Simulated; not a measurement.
Geometry optimisation, DFT PBE-D3(BJ), scalar-relativistic, plane waves, PAW.

The input (input.yaml):

```yaml
crystal:
  lattice:
    - [6.36, 0.0, 0.0]
    - [-3.18, 5.507922, 0.0]
    - [0.0, 0.0, 16.52025]
  atoms:
    - { symbol: Ga, position: [0.1666667, 0.3333333, 0.0605318] }
    - { symbol: Ga, position: [0.3333333, 0.1666667, 0.2168853] }
    - { symbol: "N", position: [0.1666667, 0.3333333, 0.1777969] }
    - { symbol: "N", position: [0.3333333, 0.1666667, 0.3341505] }
    - { symbol: Ga, position: [0.1666667, 0.8333333, 0.0605318] }
    - { symbol: Ga, position: [0.3333333, 0.6666667, 0.2168853] }
    - { symbol: "N", position: [0.1666667, 0.8333333, 0.1777969] }
    - { symbol: "N", position: [0.3333333, 0.6666667, 0.3341505] }
    - { symbol: Ga, position: [0.6666667, 0.3333333, 0.0605318] }
    - { symbol: Ga, position: [0.8333333, 0.1666667, 0.2168853] }
    - { symbol: "N", position: [0.6666667, 0.3333333, 0.1777969] }
    - { symbol: "N", position: [0.8333333, 0.1666667, 0.3341505] }
    - { symbol: Ga, position: [0.6666667, 0.8333333, 0.0605318] }
    - { symbol: Ga, position: [0.8333333, 0.6666667, 0.2168853] }
    - { symbol: "N", position: [0.6666667, 0.8333333, 0.1777969] }
    - { symbol: "N", position: [0.8333333, 0.6666667, 0.3341505] }
    - { symbol: O, position: [0.1689189, 0.8337602, 0.3153857], spin: 1.0 }
magnetization:
  spin_polarized: true
basis:
  ecutwfc: 420.0
kpoints:
  mp_grid: { grid: [3, 3, 1] }
hamiltonian:
  xc: pbe
  dispersion: d3bj
  pseudopotentials: { kind: paw, paw: { folder: soft_1 } }
scf:
  occupations: { method: gaussian, width: 0.05 }
  lower_state_search: "off"
relax:
  f_tol: 0.03
  max_steps: 60
  adjacent_minimum: "off"
  constraints: [{ sites: [0, 4, 8, 12] }]
```

Run as:

```bash
$ dft run input.yaml --threads 4 --pin off --max-ram 10240MiB --backend cpu --events-out ev --progress --plain --runs-dir out
```

Question: Where does it end, and by what steps?

Answer: It converged. The force dipped under the threshold on the way, but the program's further checks kept it going. Limits of this set-up: coarse k mesh, thin slab, slab without dipole correction. After 49 steps the energy has fallen by 11.948 eV; N12 moved furthest, 3.30 Å. Parted: Ga2–N4 (1.94 → 2.62 Å), Ga10–N12 (1.94 → 4.38 Å), Ga13–N15 (1.94 → 2.55 Å). Joined: N4–N12 (3.18 → 1.10 Å), Ga6–Ga10 (3.18 → 2.92 Å), N8–Ga10 (3.72 → 2.01 Å), N8–O17 (1.85 → 1.45 Å), N16–O17 (1.87 → 1.30 Å).

```
step  energy less start (eV)  largest force component (eV/Å)  accepted
   0                  0.0000                           2.594       yes
   2                 -2.0149                           2.428       yes
   4                 -3.1107                           0.511       yes
   6                 -3.1414                           0.112       yes
   8                 -3.1429                           0.019       yes
  10                 -3.1868                           0.170       yes
  12                 -3.3435                           0.526       yes
  14                 -3.3890                           0.124       yes
  16                 -3.4108                           0.295       yes
  18                 -3.4849                           0.838       yes
  20                 -4.4922                           2.654       yes
  22                 -9.3607                           3.206       yes
  24                -10.6723                           1.098       yes
  26                -10.9609                           0.726       yes
  28                -11.2362                           0.414       yes
  30                -11.6025                           0.621       yes
  32                -11.8221                           0.640       yes
  34                -11.8825                           0.379       yes
  36                -11.8543                           3.297        no
  38                -11.9130                           0.200       yes
  40                -11.9187                           0.510       yes
  42                -11.9304                           0.207       yes
  44                -11.9414                           0.836       yes
  46                -11.9473                           0.035       yes
  48                -11.9477                           0.035       yes
  49                -11.9477                           0.006       yes
```

```xyz
17
Lattice="6.3600 0.0000 0.0000 -3.1800 5.5079 0.0000 0.0000 0.0000 16.5203" Properties=species:S:1:pos:R:3
Ga 0.000 1.836 1.000
Ga 1.625 0.898 3.360
N 0.042 1.812 2.925
N 1.762 0.818 5.977
Ga -1.590 4.590 1.000
Ga -0.092 3.576 3.840
N -1.622 4.554 3.073
N -0.905 2.358 5.211
Ga 3.180 1.836 1.000
Ga 4.807 1.046 3.840
N 3.195 1.882 3.073
N 1.862 0.760 7.073
Ga 1.590 4.590 1.000
Ga 3.157 3.685 3.883
N 1.507 4.638 3.549
N 3.445 3.519 5.826
O -1.833 2.894 6.193
```

Time of the run: 14 min on 4 threads of AMD EPYC 7R43 64-Core Processor (Zen 3) (shared host), peak memory 1.7 GiB.
